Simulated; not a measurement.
# Ga3Pt2: phonon spectrum, part 4 of 4

Aim: for Ga3Pt2, relax the cell, tighten the relaxation for response calculations and test dynamical stability over the zone.

DFT PBEsol, scalar-relativistic, plane waves, PAW. Earlier steps stand in the parts before.

## Step 6: Force constants and dispersion

Contents of input.yaml:

```yaml
crystal:
  lattice:
    - [4.2404542818, 0.0, 0.0]
    - [-2.1202271409, 3.6723411316, 0.0]
    - [0.0, 0.0, 5.2268235406]
  atoms:
    - { symbol: Ga, position: [0.0, 0.0, 0.0] }
    - { symbol: Ga, position: [0.3333333333, 0.6666666667, 0.6432756608] }
    - { symbol: Ga, position: [0.6666666667, 0.3333333333, 0.3567243392] }
    - { symbol: Pt, position: [0.3333333333, 0.6666666667, 0.163345031] }
    - { symbol: Pt, position: [0.6666666667, 0.3333333333, 0.836654969] }
basis:
  ecutwfc: 420
kpoints:
  mp_grid: { grid: [9, 9, 8] }
hamiltonian:
  xc: pbesol
scf:
  occupations: { method: fermi_dirac, width: 0.15 }
output:
  eigenvalues: true
phonons:
  method: dfpt
  qmesh: [3, 3, 2]
  temperatures: { t_max: 1000, t_step: 100 }
  qpath:
    path:
      - [[0.0, 0.0, 0.0], [0.5, 0.0, 0.0], [0.33333333, 0.33333333, 0.0], [0.0, 0.0, 0.0], [0.0, 0.0, 0.5], [0.5, 0.0, 0.5], [0.33333333, 0.33333333, 0.5], [0.0, 0.0, 0.5]]
      - [[0.5, 0.0, 0.5], [0.5, 0.0, 0.0]]
      - [[0.33333333, 0.33333333, 0.5], [0.33333333, 0.33333333, 0.0]]
    npoints: 8
```

Started as:

```
$ dft run input.yaml --threads 4 --pin off --max-ram 10240MiB --backend cpu --events-out ev --progress --plain --runs-dir out
```

The program printed:

```text
Warning: RAYON_NUM_THREADS=4 ignored (pool sized by the plan → 4); use --threads N
band count auto-derived: 46 (N_el = 75.0; filled up to band 38; 45 by the electrons, moments and atoms)
Engine: dft, aarch64-unknown-linux-gnu
Pseudopotentials: kind: paw
Pseudopotential: Ga, paw, valence charge 13, recommended cutoff 420 eV (normal), Ga.paw
Pseudopotential: Pt, paw, valence charge 18, recommended cutoff 420 eV (normal), Pt.paw
Functional definition: PBEsol
  exchange = pbesol_x
  correlation = pbesol_c
Crystal: 5 atoms, lattice volume = 81.394 Å³
Basis set: ecut = 420 eV, 1595 PW (Γ), exchange–correlation on 60×60×72 points (8 copies of the dense FFT grid, shifted against one another)
Bands: 46, of which v1, the nominal top of the filled ones, is band 38 counted from 1 (37 counted from 0)
Symmetry: 12 space group operations
k-points: 81 of 648
Non-local potential: Ga, projectors of the file, l = 0: 2, l = 1: 2, l = 2: 3, l = 3: 1
Non-local potential: Pt, projectors of the file, l = 0: 3, l = 1: 2, l = 2: 2, l = 3: 1
PAW form: soft (Blöchl's): semilocal exchange-correlation on the pseudo side does not see the compensation charge
PAW frozen core: Ga, regenerated for the run's functional, and the local potential with it (the file was generated under x = pbe(κ = 0.804, μ = 0.2195149727645171), c = pbe(β = 0.06672455060314922))
PAW frozen core: Pt, regenerated for the run's functional, and the local potential with it (the file was generated under x = pbe(κ = 0.804, μ = 0.2195149727645171), c = pbe(β = 0.06672455060314922))
PAW one-centre angular grid: Ga, 590 points (default); XC on 64 Gauss nodes
PAW one-centre angular grid: Pt, 590 points (default); XC on 64 Gauss nodes
Initial density: superposition of atomic densities (neutral atoms: chi_scale 0, normalization atom), corrected by the library's trained network
Initial wavefunctions: pseudopotential atomic-orbital guess
Functional: x = pbesol(κ = 0.804, μ = 0.12345679012345678), c = pbesol(β = 0.046)
SCF iter   1: F=—  HF=-36000.338905 eV  |F-HF|=—  |Δ(HF+E_count)|=         —  Δρ=4.62e-3  dr2=1.89e-2  ethr=1.77e-3  ⟨swp⟩=6.3  Hψ=13217  notcnv=0  defer=8
preconditioner: auto → LDOS  [metal: Δε(μ)=0.039 eV  Ē_g=14.412 eV  σ=0.150 eV  W_gap=0.06  n_scr=22 (ndim 8)  ℏωp=31.6 eV  f_vac=0.032  D(μ)=1.07/eV (n_scr^D=2)  β→1.0]
SCF iter   2: F=—  HF=-36000.343978 eV  |F-HF|=—  |Δ(HF+E_count)|=   5.07e-3  Δρ=4.06e-3  dr2=2.51e-2  ethr=2.52e-5  ⟨swp⟩=2.0  Hψ=7656  notcnv=0  defer=27
SCF iter   3: F=—  HF=-36000.334648 eV  |F-HF|=—  |Δ(HF+E_count)|=   9.33e-3  Δρ=8.29e-4  dr2=8.15e-4  ethr=2.52e-5  ⟨swp⟩=2.0  Hψ=6082  notcnv=0  defer=27
SCF iter   4: F=—  HF=-36000.334376 eV  |F-HF|=—  |Δ(HF+E_count)|=   2.72e-4  Δρ=3.01e-4  dr2=9.25e-5  ethr=1.09e-6  ⟨swp⟩=2.0  Hψ=6243  notcnv=0  defer=27
SCF iter   5: F=—  HF=-36000.334353 eV  |F-HF|=—  |Δ(HF+E_count)|=   2.30e-5  Δρ=2.98e-5  dr2=6.41e-7  ethr=1.23e-7  ⟨swp⟩=2.0  Hψ=5903  notcnv=0  defer=27
SCF iter   6: F=—  HF=-36000.334356 eV  |F-HF|=—  |Δ(HF+E_count)|=   3.29e-6  Δρ=8.51e-6  dr2=3.12e-8  ethr=8.55e-10  ⟨swp⟩=2.0  Hψ=6428  notcnv=0  defer=24
SCF iter   7: F=—  HF=-36000.334356 eV  |F-HF|=—  |Δ(HF+E_count)|=   5.74e-9  Δρ=2.72e-6  dr2=4.26e-9  ethr=4.16e-11  ⟨swp⟩=2.0  Hψ=6279  notcnv=0  defer=24
SCF iter   8: F=—  HF=-36000.334356 eV  |F-HF|=—  |Δ(HF+E_count)|=   1.72e-9  Δρ=5.99e-7  dr2=1.49e-10  ethr=5.68e-12  ⟨swp⟩=2.0  Hψ=6059  notcnv=0  defer=24
SCF iter   9: F=—  HF=-36000.334356 eV  |F-HF|=—  |Δ(HF+E_count)|=  1.09e-10  Δρ=1.53e-7  dr2=1.51e-11  ethr=1.00e-12  ⟨swp⟩=2.4  Hψ=5886  notcnv=0  defer=24
SCF iter  10: F=-36000.334356 eV  HF=-36000.334356 eV  |F-HF|=0.00e0  |Δ(HF+E_count)|=    0.00e0  Δρ=4.76e-8  dr2=1.11e-12  ethr=1.00e-12  ⟨swp⟩=8.0  Hψ=16955  notcnv=0
SCF 1 converged in 10 iterations: F = -36000.334356 eV  dr2 = 1.11e-12
phonons: the bands overlap, so this run is a metal and interpolates without the dipole-dipole term. If the crystal is really an insulator or semiconductor, its LO-TO splitting is missing
NSCF: frozen V_eff on 81 k-points
NSCF: frozen V_eff on 185 k-points
DFPT response loops at q = (0, 0, 0) (fractional): preconditioner auto → Kerker (q_TF=auto, 2.691 Å⁻¹) (partly filled bands, converged f_vac=0.032); β = 1.00, the filter's whole step (`scf.mixing.beta` (0.50) is not read by the response loops under this deck's `scf.mixing.preconditioner`; to damp them name `kerker` or `kerker_dos`, under which they read `scf.mixing.beta`, and type it under 1.00, their step now; both keys bind the ground state too); Broyden in place of MSR1
NSCF: frozen V_eff on 370 k-points
DFPT response loops at q = (0, 0, -0.5) (fractional): mixed as the last ones told, above
NSCF: frozen V_eff on 720 k-points
DFPT response loops at q = (0, 0.3333333333333333, 0) (fractional): mixed as the last ones told, above
NSCF: frozen V_eff on 720 k-points
DFPT response loops at q = (0, 0.3333333333333333, -0.5) (fractional): mixed as the last ones told, above
NSCF: frozen V_eff on 666 k-points
DFPT response loops at q = (0.3333333333333333, 0.3333333333333333, 0) (fractional): mixed as the last ones told, above
NSCF: frozen V_eff on 666 k-points
DFPT response loops at q = (0.3333333333333333, 0.3333333333333333, -0.5) (fractional): mixed as the last ones told, above
SCF converged after 10 iterations
Free energy (F): -36000.334356 eV
Harris-Foulkes:  -36000.334356 eV  (|F-HF|=0.00e0)
Internal energy: -36000.252676 eV  (E = F + TS)
E sigma→0 (E₀):  -36000.293516 eV
Entropy (-TS):   -0.081680 eV (-16.336 meV/atom)
Fermi energy:    15.562365 eV
--- Per-component energies (eV) ---
  E_band       = -446.937622
  E_kinetic    = 1629.068464
  E_local      = -9053.227892  (includes V_loc(G=0)·N_el)
  E_nonlocal   = 1684.361148
  E_hartree    = 3949.137079
  E_xc         = -728.996810
  E_vxc        = -782.941949  (∫ρ·V_xc dr)
  E_paw        = -24484.770268  (= ΣΔE_a)
  E_vpaw       = -1822.471499  (= ΣTr[D̂ρ^β])
  E_aug_tail   = 0.000001  (compensation charges beyond the density's cutoff)
  E_ewald      = -8998.987294
  E_core_change = 3.162896  (= ΣΔE_core)
  E_smearing   = -0.081680  (= −TS)
  E_closure    = 0.000000  (closes the sum)
  Σ components = -36000.334356   (vs F -36000.334356, Δ=0.00e0)
--- Band table (eV; the first three rows and the last of 81) ---
  k-point 0: bands = ["-83.3410", "-83.3354", "-37.5898", "-37.5655", "-37.5655", "-37.5435", "-37.5182", "-37.5182", "0.3629", "0.3629", "0.4163", "0.4381", "0.4381", "0.4925", "0.5264", "0.5264", "0.5880", "0.5880", "0.6486", "0.6775", "0.6775", "0.7256", "0.7256", "3.9091", "8.1316", "8.9503", "9.9558", "9.9558", "10.8841", "10.8841", "11.8536", "11.8536", "13.0844", "13.0844", "13.4520", "13.8603", "17.2024", "17.4049", "17.4049", "17.8228", "19.8447", "19.8447", "20.6087", "20.8300", "20.8300", "22.6431"]
  k-point 1: bands = ["-83.3410", "-83.3354", "-37.5897", "-37.5655", "-37.5655", "-37.5437", "-37.5183", "-37.5183", "0.3688", "0.3688", "0.4164", "0.4368", "0.4368", "0.5031", "0.5294", "0.5294", "0.5754", "0.5754", "0.6515", "0.6737", "0.6737", "0.7363", "0.7363", "3.9982", "7.7867", "9.1397", "9.9138", "9.9138", "10.8557", "10.8557", "11.9302", "11.9302", "12.8472", "13.0894", "13.0894", "14.6822", "16.8142", "17.4709", "17.4709", "18.1645", "19.8528", "19.8528", "20.3712", "20.7953", "20.7953", "22.3776"]
  k-point 2: bands = ["-83.3410", "-83.3354", "-37.5895", "-37.5655", "-37.5655", "-37.5441", "-37.5183", "-37.5183", "0.3854", "0.3854", "0.4174", "0.4341", "0.4341", "0.5286", "0.5360", "0.5360", "0.5458", "0.5458", "0.6580", "0.6682", "0.6682", "0.7557", "0.7557", "4.2582", "7.1129", "9.4123", "9.8221", "9.8221", "10.7855", "10.7855", "12.1306", "12.1306", "12.3529", "13.0735", "13.0735", "15.2934", "16.7943", "17.6569", "17.6569", "18.6362", "19.8809", "19.8809", "19.9010", "20.7202", "20.7202", "22.0487"]
  k-point 80: bands = ["-83.3382", "-83.3382", "-37.5882", "-37.5882", "-37.5746", "-37.5216", "-37.5216", "-37.5116", "0.4120", "0.4120", "0.4474", "0.4580", "0.4580", "0.5001", "0.5704", "0.5704", "0.5789", "0.6221", "0.6221", "0.6233", "0.6511", "0.6511", "0.7069", "7.7783", "8.4558", "8.4558", "8.9708", "8.9708", "10.3114", "11.1161", "11.1161", "11.1298", "12.1615", "12.8038", "12.8038", "13.3011", "13.4015", "13.4015", "15.9096", "20.9971", "21.1395", "21.1395", "22.6485", "23.1185", "23.1185", "23.7675"]
--- Phonons (Γ-DFPT): 6 representative perturbations + reference (Σ response iterations 21) ---
  ASR residual: 9.015e-4 → 0.000e0 eV/Å²; symmetrization residual: 1.126e-5 eV/Å²
  ASR residual per site (eV/Å²): 1.88e-4 2.35e-5 2.35e-5 9.02e-4 9.02e-4
  Γ frequencies (cm⁻¹): 0.00 0.00 0.00 83.61 83.61 101.47 112.59 116.16 116.16 157.08 157.08 205.35 205.35 209.60 220.39
--- Phonons (arbitrary-q DFPT): 6 irreducible q on the 3×3×2 mesh ---
  q = [0.0000, 0.0000, 0.0000] (star 1, of the zone-centre solve; hermiticity 2.26e-6, symmetrization 1.76e-12): -0.00 -0.00 0.00 83.61 83.61 101.47 112.59 116.16 116.16 157.08 157.08 205.35 205.35 209.60 220.39
  q = [0.0000, 0.0000, -0.5000] (star 1, 6 solved perturbations in 798 linear systems a pass and spin channel, the states on 185 of 648 k-point pairs; hermiticity 7.55e-5, symmetrization 3.71e-5): 42.76 42.76 72.83 72.83 100.84 106.35 109.92 126.05 126.05 153.15 153.15 205.36 205.36 216.94 219.05
  q = [0.0000, 0.3333, 0.0000] (star 6, 9 solved perturbations on 360 of 648 k-point pairs; hermiticity 2.28e-6, symmetrization 1.58e-11): 49.47 57.81 78.08 79.32 91.47 101.26 102.95 111.26 128.35 150.36 151.12 208.30 212.52 215.93 229.90
  q = [0.0000, 0.3333, -0.5000] (star 6, 9 solved perturbations on 360 of 648 k-point pairs; hermiticity 2.54e-6, symmetrization 2.23e-11): 59.53 62.84 69.17 72.40 88.49 108.31 111.43 119.28 129.70 154.28 156.38 197.66 210.92 218.85 236.57
  q = [0.3333, 0.3333, 0.0000] (star 2, 6 solved perturbations in 1374 linear systems a pass and spin channel, the states on 333 of 648 k-point pairs; hermiticity 5.57e-6, symmetrization 2.46e-6): 68.14 78.81 78.81 82.87 87.51 87.51 103.59 125.40 127.40 127.40 167.60 210.44 210.44 225.39 225.39
  q = [0.3333, 0.3333, -0.5000] (star 2, 6 solved perturbations in 1374 linear systems a pass and spin channel, the states on 333 of 648 k-point pairs; hermiticity 1.64e-5, symmetrization 2.15e-6): 61.75 61.75 79.29 86.58 102.73 102.73 103.06 128.57 135.55 135.55 168.24 199.50 199.50 233.91 233.91
  sum rule: each row above includes the acoustic sum rule's correction from the zone centre's row sums; it moved no ω² by more than (1.12 cm⁻¹)²
  mesh force constants: q→R imaginary residual 0.00e0; ASR residual 9.015e-4 → 0.000e0 eV/Å²; symmetrization residual 1.243e-14 eV/Å²
  interpolated dispersion: 75 rows × 15 modes
  density of states and harmonic sums: on the 18×18×12 q-mesh, interpolated from the force constants of a 3×3×2 supercell (no non-analytic term)
  largest difference from the sums on the solved wave vectors: F 4.70e-2 eV, S 6.13e-5 and C_V 1.43e-5 eV/K
  zero-point energy: 0.122806 eV/cell   skipped modes (ω ≤ 0): 3   left out of the sums: 5.14e-5 of the cell's modes: C_V's classical limit lies that fraction below 3 k_B per atom; for a crystal, a wire or a layer, F and S can be off by more, and a phonons.interpolated_qmesh denser along its periods is the remedy for the sampling
```

It took 23 min on 4 threads of an Arm CPU, shared host; peak memory 3.4 GiB.

Frequencies at the path's corners, from the force constants of the 3×3×2 mesh (cm⁻¹):

```
point                                              frequencies
    M    62 73 74 77 90 97 108 109 130 150 152 210 214 218 232
    K    68 79 79 83 88 88 104 125 127 127 168 210 210 225 225
    A  43 43 73 73 101 106 110 126 126 153 153 205 205 217 219
    L   62 64 80 80 80 105 106 124 126 157 158 196 212 220 242
    H  62 62 79 87 103 103 103 129 136 136 168 200 200 234 234
```

Phonon density of states in bins of 10 cm⁻¹:

bin centre (cm⁻¹), share of modes (%) and a bar:
```
        5        0.0 
       15        0.1 
       25        0.4 #
       35        0.9 ###
       45        1.8 ######
       55        3.6 ###########
       65        7.2 ######################
       75        9.7 ##############################
       85        6.1 ###################
       95        5.4 #################
      105        9.4 #############################
      115        6.2 ###################
      125        8.1 #########################
      135        1.9 ######
      145        3.3 ##########
      155        6.5 ####################
      165        2.6 ########
      175        0.0 
      185        0.0 
      195        1.8 ######
      205        8.7 ###########################
      215        6.1 ###################
      225        5.9 ##################
      235        4.1 #############
      245        0.1
```

phthermo.tsv, divided by the number of atoms:

| T (K) | F_vib (meV) | S (k_B) | C_V (k_B) |
| --- | --- | --- | --- |
| 0 | 24.6 | 0.00 | 0.00 |
| 100 | 18.2 | 1.86 | 2.21 |
| 200 | -5.9 | 3.60 | 2.75 |
| 300 | -42.2 | 4.75 | 2.88 |
| 400 | -86.9 | 5.59 | 2.93 |
| 500 | -138.0 | 6.24 | 2.96 |
| 600 | -194.2 | 6.79 | 2.97 |
| 700 | -254.7 | 7.24 | 2.98 |
| 800 | -318.8 | 7.64 | 2.98 |
| 900 | -386.2 | 7.99 | 2.99 |
| 1000 | -456.5 | 8.31 | 2.99 |

## Step 7: Outcome

The summary covers parts 1 to 4. Changes of volume or cell count from the first structure of part 1.

```
                                                               quantity                                                                       value
                                                           relaxed cell  a = 4.240 Å, b = 4.240 Å, c = 5.227 Å, α = 90.00°, β = 90.00°, γ = 120.00°
                                                   space group (0.01 Å)                                                             P-3m1 (No. 164)
                                                                 volume                                                               16.28 Å³/atom
formation energy (elements from runs with the same settings, not shown)                                                               -0.61 eV/atom
                                        highest frequency on the q mesh                                                                    237 cm⁻¹
                                                      zero-point energy                                                               24.6 meV/atom
                                                     S and C_V at 300 K                                                      4.75 and 2.88 k_B/atom
```

What this shows: Relaxation raised the volume by 2.1 %. No mode on the 3×3×2 mesh is imaginary. At 300 K the heat capacity has reached 96 % of the Dulong–Petit value, so most modes are already excited. Spin-orbit coupling is left out for Pt. In a metal such response values depend on mesh and smearing, which were not converged here.
